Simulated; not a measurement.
# C₂H₁₁InOSi: single points with varied inputs

Aim: run C₂H₁₁InOSi under a spread of inputs, and see what each costs and gives.

Computed with an electronic-structure code, Gaussian basis. Level: the settings change from run to run.

## 1. The molecule

The structure was relaxed beforehand with PBE0-D4 in a triple-zeta def2 set. In takes a core potential in def2 sets; no spin-orbit term is included.

SMILES `[CH3][InH-]([CH3])[OH+][SiH3]`, 16 atoms, charge 0, spin multiplicity 1.

Atoms are counted from 1 here; the program's logs count them from 0.

Bond lengths: C1–In2 2.161 Å, C1–H6 1.092 Å, C1–H7 1.093 Å, C1–H8 1.091 Å, In2–C3 2.168 Å, In2–O4 2.478 Å, In2–H9 1.746 Å, C3–H10 1.093 Å, C3–H11 1.092 Å, C3–H12 1.092 Å, O4–Si5 1.671 Å, O4–H13 0.960 Å, Si5–H14 1.483 Å, Si5–H15 1.477 Å, Si5–H16 1.484 Å. Angles: In2–C1–H6 110.8°, In2–C1–H7 110.4°, In2–C1–H8 110.8°, H6–C1–H7 107.9°, H6–C1–H8 108.9°, H7–C1–H8 107.9°, C1–In2–C3 119.9°, C1–In2–O4 97.6°, C1–In2–H9 120.0°, C3–In2–O4 94.2°, C3–In2–H9 118.9°, O4–In2–H9 89.0°, In2–C3–H10 110.0°, In2–C3–H11 111.4°, In2–C3–H12 111.2°, H10–C3–H11 107.6°, H10–C3–H12 107.5°, H11–C3–H12 108.9° and more.

## 2. B97M-V/def2-SVP

Options: multiplicity 3, a grid of angular degree 23.

The input, in.yaml:

```yaml
crystal:
  periodic: [false, false, false]
  atoms:
    - {symbol: C, position_ang: [-0.395740, 2.308162, -0.943507]}
    - {symbol: In, position_ang: [0.923395, 1.009677, 0.172616]}
    - {symbol: C, position_ang: [1.823340, -0.709274, -0.795555]}
    - {symbol: O, position_ang: [-0.822849, -0.320371, 1.321365]}
    - {symbol: Si, position_ang: [-1.482068, -1.758141, 0.782364]}
    - {symbol: H, position_ang: [-0.953370, 1.743365, -1.693064]}
    - {symbol: H, position_ang: [0.178081, 3.079956, -1.462455]}
    - {symbol: H, position_ang: [-1.103254, 2.806017, -0.278314]}
    - {symbol: H, position_ang: [1.526958, 1.510244, 1.733007]}
    - {symbol: H, position_ang: [2.766377, -0.421301, -1.267037]}
    - {symbol: H, position_ang: [1.174066, -1.113770, -1.574970]}
    - {symbol: H, position_ang: [2.044068, -1.498574, -0.073786]}
    - {symbol: H, position_ang: [-0.689366, -0.206057, 2.265386]}
    - {symbol: H, position_ang: [-0.576197, -2.893318, 1.083563]}
    - {symbol: H, position_ang: [-1.646804, -1.579073, -0.674518]}
    - {symbol: H, position_ang: [-2.789436, -1.980142, 1.449305]}
basis:
  gaussian: {orbitals: def2-SVP, final_grid: {core_spheres: 8, valence_spheres: 7, degree: 23}}
magnetization: {spin_polarized: true, initial_magnetization: 2}
hamiltonian: {xc: {name: B97M-V}}
```

Command:

```bash
$ dft run in.yaml --threads 4 --pin off --events-out ev --progress --plain --max-ram 11315MiB
```

The program printed:

```text
Functional definition: B97M-V
  name "B97M-V"
  cite "Mardirossian & Head-Gordon, J. Chem. Phys. 142, 074111 (2015) doi:10.1063/1.4907719"
  cite "Becke, J. Chem. Phys. 107, 8554 (1997) doi:10.1063/1.475007"
  cite "Vydrov & Van Voorhis, J. Chem. Phys. 133, 244103 (2010) doi:10.1063/1.3521275"
  # Of w^i u^j: cxij and so on, Table III.
  parameter cx00 = 1.000
  parameter cx01 = 1.308
  parameter cx02 = 1.901
  parameter cx10 = 0.416
  parameter cx11 = 3.070
  parameter css00 = 1.000
  parameter css02 = -1.855
  parameter css10 = -5.668
  parameter css32 = -20.497
  parameter css42 = -20.364
  parameter cos00 = 1.000
  parameter cos01 = 1.573
  parameter cos03 = -6.298
  parameter cos10 = 2.535
  parameter cos32 = -6.427
  parameter b = 6.0
  parameter c = 0.01
  gx(w, u) = cx00 + cx01*u + cx02*u^2 + (cx10 + cx11*u)*w
  gss(w, u) = css00 + css02*u^2 + css10*w + (css32*w^3 + css42*w^4)*u^2
  gos(w, u) = cos00 + cos01*u + cos03*u^3 + cos10*w + cos32*w^3*u^2
  exchange = spin_sum(e_x_unif_s*gx(b97_w, b97_u_x))
  correlation = spin_sum(e_c_pw_mod_same_spin*gss(b97_w, b97_u_same))
      + integral(e_c_pw_mod_opposite_spin*gos(b97_w_opposite, b97_u_opposite)) + vv10(b, c)
1609 factors; their error is unknown
mean field evaluation 1: about -17320.3129 eV, gradient 5.9e1 eV
mean field evaluation 2: about -17266.6135 eV, gradient 1.1e2 eV
mean field evaluation 4: about -17330.3432 eV, gradient 3.2e1 eV
mean field evaluation 8: about -17338.5561 eV, gradient 3.0e0 eV
mean field evaluation 16: about -17338.4923 eV, gradient 3.2e0 eV
mean field evaluation 32: about -17338.5889 eV, gradient 5.5e-5 eV
mean field evaluation 64: about -17338.4611 eV, gradient 2.0e0 eV
mean field evaluation 96: about -17338.5420 eV, gradient 1.1e0 eV
mean field -17338.58889201 eV, -637.1813892639 hartree, gradient 2.6e-6 eV, S^2 2.007924; 8 other end points of the search recorded, 0 dependent functions left out
reference -17338.58898310 eV, -637.1813926112 hartree; 34, 32 occupied and 107, 109 virtual orbitals, 1609 factors
Total energy: -17338.58898310 eV, -637.1813926112 hartree
```

Run time: 45 s. Hardware: 4 threads of Arm Neoverse V2, shared host.

⟨S²⟩ 2.008.

## 3. B97/def2-TZVP

Edit in.yaml of step 2 so:

```diff
@@ -20,4 +20,4 @@
 basis:
-  gaussian: {orbitals: def2-SVP, final_grid: {core_spheres: 8, valence_spheres: 7, degree: 23}}
-magnetization: {spin_polarized: true, initial_magnetization: 2}
-hamiltonian: {xc: {name: B97M-V}}
+  gaussian: {orbitals: def2-TZVP}
+hamiltonian: {xc: {name: B97}}
+output: {forces: true}
```

The command is unchanged.

The program printed:

```text
Functional definition: B97
  name "B97"
  cite "Becke, J. Chem. Phys. 107, 8554 (1997) doi:10.1063/1.475007"
  parameter cx = 0.1943
  parameter cx0 = 0.8094
  parameter cx1 = 0.5073
  parameter cx2 = 0.7481
  parameter css0 = 0.1737
  parameter css1 = 2.3487
  parameter css2 = -2.4868
  parameter cos0 = 0.9454
  parameter cos1 = 0.7471
  parameter cos2 = -4.5961
  exchange = spin_sum(e_x_unif_s*poly(b97_u_x, cx0, cx1, cx2)) + cx*exact_x
  correlation = spin_sum(e_c_pw_same_spin*poly(b97_u_same, css0, css1, css2))
      + integral(e_c_pw_opposite_spin*poly(b97_u_opposite, cos0, cos1, cos2))
1721 factors; their error is unknown
mean field evaluation 1: about -17335.2817 eV, gradient 9.2e1 eV
mean field evaluation 2: about -17315.7244 eV, gradient 1.3e2 eV
mean field evaluation 4: about -17352.6019 eV, gradient 8.6e0 eV
mean field evaluation 8: about -17352.7532 eV, gradient 3.0e-1 eV
mean field evaluation 16: about -17352.8010 eV, gradient 6.0e-4 eV
mean field -17352.80101776 eV, -637.7036752518 hartree, gradient 3.7e-5 eV, S^2 0.000000; 0 other end points of the search recorded, 0 dependent functions left out
the calculation of the forces begins
reference -17352.80105906 eV, -637.7036767694 hartree; 33, 33 occupied and 213, 213 virtual orbitals, 1721 factors
Total energy: -17352.80105906 eV, -637.7036767694 hartree
Atom 0 at    -0.395740     2.308162    -0.943507 Å, force    -0.089830     0.109849    -0.081799 eV/Å
Atom 1 at     0.923395     1.009677     0.172616 Å, force     0.125505     0.106417     0.066215 eV/Å
Atom 2 at     1.823340    -0.709274    -0.795555 Å, force     0.093619    -0.114156    -0.073643 eV/Å
Atom 3 at    -0.822849    -0.320371     1.321365 Å, force    -0.026469     0.083671     0.054112 eV/Å
Atom 4 at    -1.482068    -1.758141     0.782364 Å, force    -0.120758    -0.207948    -0.050573 eV/Å
Atom 5 at    -0.953370     1.743365    -1.693064 Å, force    -0.034692    -0.015072    -0.041741 eV/Å
Atom 6 at     0.178081     3.079956    -1.462455 Å, force     0.020238     0.042005    -0.028723 eV/Å
Atom 7 at    -1.103254     2.806017    -0.278314 Å, force    -0.041246     0.032732     0.022348 eV/Å
Atom 8 at     1.526958     1.510244     1.733007 Å, force     0.035472     0.029418     0.082492 eV/Å
Atom 9 at     2.766377    -0.421301    -1.267037 Å, force     0.049898     0.004232    -0.027717 eV/Å
Atom 10 at     1.174066    -1.113770    -1.574970 Å, force    -0.019030    -0.025424    -0.041093 eV/Å
Atom 11 at     2.044068    -1.498574    -0.073786 Å, force     0.019603    -0.044375     0.023423 eV/Å
Atom 12 at    -0.689366    -0.206057     2.265386 Å, force     0.005554     0.012913     0.090443 eV/Å
Atom 13 at    -0.576197    -2.893318     1.083563 Å, force    -0.021744     0.005502    -0.005592 eV/Å
Atom 14 at    -1.646804    -1.579073    -0.674518 Å, force    -0.009719    -0.014376     0.025146 eV/Å
Atom 15 at    -2.789436    -1.980142     1.449305 Å, force     0.013598    -0.005387    -0.013299 eV/Å
Dipole moment:    -0.353204    -0.385120     0.277992 e Å
```

Wall time 12 s (4 threads of Arm Neoverse V2, shared host); peak memory 0.9 GiB.

Largest force 0.246 eV/Å, dipole 2.84 D.

## 4. r2SCAN/def2-TZVPP

This run has charge -1, multiplicity 2, restricted open-shell orbitals, density fitting with def2-universal-jkfit, a grid of angular degree 23, D3(BJ) with three-body dispersion, relativity set to scalar, high accuracy.

Edit in.yaml of step 3 so:

```diff
@@ -20,4 +20,7 @@
 basis:
-  gaussian: {orbitals: def2-TZVP}
-hamiltonian: {xc: {name: B97}}
+  gaussian: {orbitals: def2-TZVPP, fitting: {mean_field: def2-universal-jkfit}, final_grid: {core_spheres: 8, valence_spheres: 7, degree: 23}}
+total_charge: -1
+magnetization: {spin_polarized: false, initial_magnetization: 1}
+hamiltonian: {xc: {name: r2SCAN}, dispersion: d3bjatm, pseudopotentials: {relativity: scalar}}
+accuracy: high
 output: {forces: true}
```

The command is unchanged.

The program printed:

```text
Functional definition: r2SCAN
  name "r2SCAN"
  cite "Furness, Kaplan, Ning, Perdew & Sun, J. Phys. Chem. Lett. 11, 8208 (2020) doi:10.1021/acs.jpclett.0c02405"
  cite "Furness, Kaplan, Ning, Perdew & Sun, J. Phys. Chem. Lett. 11, 9248 (2020) doi:10.1021/acs.jpclett.0c03077"
  parent r2scan
  parameter k0 = 0.174
  parameter k1 = 0.065
  parameter a1 = 4.9479
  exchange = r2scan_x(k0 = k0, k1 = k1, a1 = a1)
  correlation = r2scan_c
771 factors; integrals over basis functions are off by at most 1.1e0 eV
mean field evaluation 1: about -17353.7123 eV, gradient 7.9e1 eV
mean field evaluation 2: about -17353.7088 eV, gradient 7.9e1 eV
mean field evaluation 4: about -17365.2572 eV, gradient 3.3e1 eV
mean field evaluation 8: about -17369.9360 eV, gradient 8.1e-1 eV
mean field evaluation 16: about -17369.9369 eV, gradient 3.7e-3 eV
mean field evaluation 32: about -17369.9369 eV, gradient 5.1e-8 eV
mean field evaluation 64: about -17348.7530 eV, gradient 7.8e1 eV
mean field -17369.93689435 eV, -638.3334071014 hartree, gradient 5.1e-8 eV, S^2 0.750000; 6 other end points of the search recorded, 0 dependent functions left out
the calculation of the forces begins
reference -17369.93690551 eV, -638.3334075112 hartree; 34, 33 occupied and 305, 306 virtual orbitals, 771 factors
Total energy: -17370.03964577 eV, -638.3371831462 hartree
Relativity: scalar
Atom 0 at    -0.395740     2.308162    -0.943507 Å, force    -0.131248     0.267902    -0.228095 eV/Å
Atom 1 at     0.923395     1.009677     0.172616 Å, force     0.079846    -0.029592     0.473063 eV/Å
Atom 2 at     1.823340    -0.709274    -0.795555 Å, force     0.257818    -0.172490    -0.200094 eV/Å
Atom 3 at    -0.822849    -0.320371     1.321365 Å, force     0.034731     0.502523    -1.418098 eV/Å
Atom 4 at    -1.482068    -1.758141     0.782364 Å, force    -0.091375    -0.323730     0.318320 eV/Å
Atom 5 at    -0.953370     1.743365    -1.693064 Å, force    -0.045672    -0.001216     0.009052 eV/Å
Atom 6 at     0.178081     3.079956    -1.462455 Å, force    -0.032837    -0.029653     0.010165 eV/Å
Atom 7 at    -1.103254     2.806017    -0.278314 Å, force    -0.037018    -0.036162    -0.004900 eV/Å
Atom 8 at     1.526958     1.510244     1.733007 Å, force     0.055996     0.062775     0.028053 eV/Å
Atom 9 at     2.766377    -0.421301    -1.267037 Å, force    -0.031422    -0.024700    -0.016914 eV/Å
Atom 10 at     1.174066    -1.113770    -1.574970 Å, force    -0.021420    -0.052532     0.016770 eV/Å
Atom 11 at     2.044068    -1.498574    -0.073786 Å, force    -0.070403    -0.001151    -0.008433 eV/Å
Atom 12 at    -0.689366    -0.206057     2.265386 Å, force     0.132410    -0.009650     1.165542 eV/Å
Atom 13 at    -0.576197    -2.893318     1.083563 Å, force    -0.018273    -0.137088    -0.032362 eV/Å
Atom 14 at    -1.646804    -1.579073    -0.674518 Å, force     0.029582     0.121755    -0.056110 eV/Å
Atom 15 at    -2.789436    -1.980142     1.449305 Å, force    -0.110714    -0.136991    -0.055958 eV/Å
Dipole moment:     0.011112     0.056681    -0.304988 e Å
```

Wall time 31 s (4 threads of Arm Neoverse V2, shared host); peak memory 0.86 GiB.

Largest force 1.505 eV/Å.

## 5. wB97X-V/def2-SVP

Edit in.yaml of step 4 so:

```diff
@@ -20,7 +20,3 @@
 basis:
-  gaussian: {orbitals: def2-TZVPP, fitting: {mean_field: def2-universal-jkfit}, final_grid: {core_spheres: 8, valence_spheres: 7, degree: 23}}
-total_charge: -1
-magnetization: {spin_polarized: false, initial_magnetization: 1}
-hamiltonian: {xc: {name: r2SCAN}, dispersion: d3bjatm, pseudopotentials: {relativity: scalar}}
-accuracy: high
-output: {forces: true}
+  gaussian: {orbitals: def2-SVP}
+hamiltonian: {xc: {name: wB97X-V}}
```

Launched as before.

The program printed:

```text
Functional definition: wB97X-V
  name "wB97X-V"
  cite "Mardirossian & Head-Gordon, Phys. Chem. Chem. Phys. 16, 9904 (2014) doi:10.1039/C3CP54374A"
  cite "Becke, J. Chem. Phys. 107, 8554 (1997) doi:10.1063/1.475007"
  cite "Vydrov & Van Voorhis, J. Chem. Phys. 133, 244103 (2010) doi:10.1063/1.3521275"
  parameter omega = 0.3/bohr
  parameter cx = 0.167
  parameter cx1 = 0.603
  parameter cx2 = 1.194
  parameter css0 = 0.556
  parameter css1 = -0.257
  parameter cos0 = 1.219
  parameter cos1 = -1.850
  parameter b = 6.0
  parameter c = 0.01
  exchange = spin_sum(e_x_unif_sr(omega)*poly(b97_u_x, 1 - cx, cx1, cx2)) + cx*exact_x_sr(omega) + exact_x_lr(omega)
  correlation = spin_sum(e_c_pw_same_spin*poly(b97_u_same, css0, css1))
      + integral(e_c_pw_opposite_spin*poly(b97_u_opposite, cos0, cos1)) + vv10(b, c)
1633 factors; their error is unknown
456 factors; integrals over basis functions are off by at most 6.5e-6 eV
mean field evaluation 1: about -17336.4402 eV, gradient 5.6e1 eV
mean field evaluation 2: about -17338.3999 eV, gradient 5.0e1 eV
mean field evaluation 4: about -17343.3655 eV, gradient 2.1e0 eV
mean field evaluation 8: about -17343.3862 eV, gradient 5.1e-2 eV
mean field evaluation 16: about -17343.4613 eV, gradient 5.3e-5 eV
mean field -17343.46133820 eV, -637.3604483584 hartree, gradient 5.3e-5 eV, S^2 0.000000; 0 other end points of the search recorded, 0 dependent functions left out
reference -17343.46133551 eV, -637.3604482598 hartree; 33, 33 occupied and 108, 108 virtual orbitals, 1633 factors
Total energy: -17343.46133551 eV, -637.3604482598 hartree
```

It took 7 s on 4 threads of Arm Neoverse V2, shared host.

## 6. r2SCAN0/def2-TZVPP

Options: atoms shaken by 0.15 Å, a grid of angular degree 47.

The input, in.yaml:

```yaml
crystal:
  periodic: [false, false, false]
  atoms:
    - {symbol: C, position_ang: [-0.582936, 2.446182, -1.136008]}
    - {symbol: In, position_ang: [0.640862, 1.051324, -0.045725]}
    - {symbol: C, position_ang: [2.003990, -0.805699, -0.672475]}
    - {symbol: O, position_ang: [-0.949894, -0.226822, 1.566264]}
    - {symbol: Si, position_ang: [-1.498895, -1.561228, 0.807853]}
    - {symbol: H, position_ang: [-0.920436, 1.738757, -1.945878]}
    - {symbol: H, position_ang: [0.048123, 2.871763, -1.446488]}
    - {symbol: H, position_ang: [-1.005291, 2.682068, -0.408297]}
    - {symbol: H, position_ang: [1.435961, 1.665243, 1.855526]}
    - {symbol: H, position_ang: [2.672169, -0.418406, -1.252018]}
    - {symbol: H, position_ang: [1.105478, -1.049080, -1.677633]}
    - {symbol: H, position_ang: [1.935783, -1.520965, 0.023596]}
    - {symbol: H, position_ang: [-0.452791, -0.261358, 2.161443]}
    - {symbol: H, position_ang: [-0.784752, -2.896738, 1.209983]}
    - {symbol: H, position_ang: [-1.801591, -1.565524, -0.608925]}
    - {symbol: H, position_ang: [-2.515398, -1.895409, 1.395257]}
basis:
  gaussian: {orbitals: def2-TZVPP, final_grid: {core_spheres: 20, valence_spheres: 16, degree: 47}}
hamiltonian: {xc: {name: r2SCAN0}}
output: {forces: true}
```

Launched as before.

The program printed:

```text
Functional definition: r2SCAN0
  name "r2SCAN0"
  cite "Bursch, Neugebauer, Ehlert & Grimme, J. Chem. Phys. 156, 134105 (2022) doi:10.1063/5.0086040"
  cite "Furness, Kaplan, Ning, Perdew & Sun, J. Phys. Chem. Lett. 11, 8208 (2020) doi:10.1021/acs.jpclett.0c02405"
  cite "Furness, Kaplan, Ning, Perdew & Sun, J. Phys. Chem. Lett. 11, 9248 (2020) doi:10.1021/acs.jpclett.0c03077"
  parent r2scan
  parameter a = 0.25
  parameter k0 = 0.174
  parameter k1 = 0.065
  parameter a1 = 4.9479
  exchange = (1 - a)*r2scan_x(k0 = k0, k1 = k1, a1 = a1) + a*exact_x
  correlation = r2scan_c
1932 factors; their error is unknown
mean field evaluation 1: about -17323.4933 eV, gradient 9.6e1 eV
mean field evaluation 2: about -17311.9869 eV, gradient 1.1e2 eV
mean field evaluation 4: about -17342.6861 eV, gradient 6.1e0 eV
mean field evaluation 8: about -17342.7635 eV, gradient 3.9e-1 eV
mean field evaluation 16: about -17342.8253 eV, gradient 4.2e-4 eV
mean field -17342.82533431 eV, -637.3370756467 hartree, gradient 3.0e-5 eV, S^2 0.000000; 0 other end points of the search recorded, 0 dependent functions left out
the calculation of the forces begins
reference -17342.82535041 eV, -637.3370762383 hartree; 33, 33 occupied and 306, 306 virtual orbitals, 1932 factors
Total energy: -17342.82535041 eV, -637.3370762383 hartree
Atom 0 at    -0.582936     2.446182    -1.136008 Å, force    -7.254008   -16.723180    -4.321923 eV/Å
Atom 1 at     0.640862     1.051324    -0.045725 Å, force     2.688986    -0.880909     2.232547 eV/Å
Atom 2 at     2.003990    -0.805699    -0.672475 Å, force    -9.387184     1.830071    -2.726959 eV/Å
Atom 3 at    -0.949894    -0.226822     1.566264 Å, force   -11.225195     1.409446   -15.105362 eV/Å
Atom 4 at    -1.498895    -1.561228     0.807853 Å, force     6.053172    -1.100911    -2.143667 eV/Å
Atom 5 at    -0.920436     1.738757    -1.945878 Å, force    -0.741699     1.235977     1.246125 eV/Å
Atom 6 at     0.048123     2.871763    -1.446488 Å, force    15.152113    11.622982    -7.590194 eV/Å
Atom 7 at    -1.005291     2.682068    -0.408297 Å, force    -7.746441     4.293959    10.373192 eV/Å
Atom 8 at     1.435961     1.665243     1.855526 Å, force    -0.866430    -0.463924    -1.713446 eV/Å
Atom 9 at     2.672169    -0.418406    -1.252018 Å, force     4.918263     1.690509    -2.453194 eV/Å
Atom 10 at     1.105478    -1.049080    -1.677633 Å, force     2.541265     0.020832     3.096021 eV/Å
Atom 11 at     1.935783    -1.520965     0.023596 Å, force     0.658502    -2.561724     2.097438 eV/Å
Atom 12 at    -0.452791    -0.261358     2.161443 Å, force    12.037490    -0.634565    14.411820 eV/Å
Atom 13 at    -0.784752    -2.896738     1.209983 Å, force     0.366083     1.327003    -0.667162 eV/Å
Atom 14 at    -1.801591    -1.565524    -0.608925 Å, force     0.438513     0.681480    -0.562457 eV/Å
Atom 15 at    -2.515398    -1.895409     1.395257 Å, force    -7.633430    -1.747046     3.827222 eV/Å
Dipole moment:    -0.364012    -0.221877    -0.217073 e Å
```

Wall time 18 s (4 threads of Arm Neoverse V2, shared host); peak memory 1.4 GiB.

Largest force 20.550 eV/Å, dipole 2.30 D.

(Continued in part 2 of 2.)
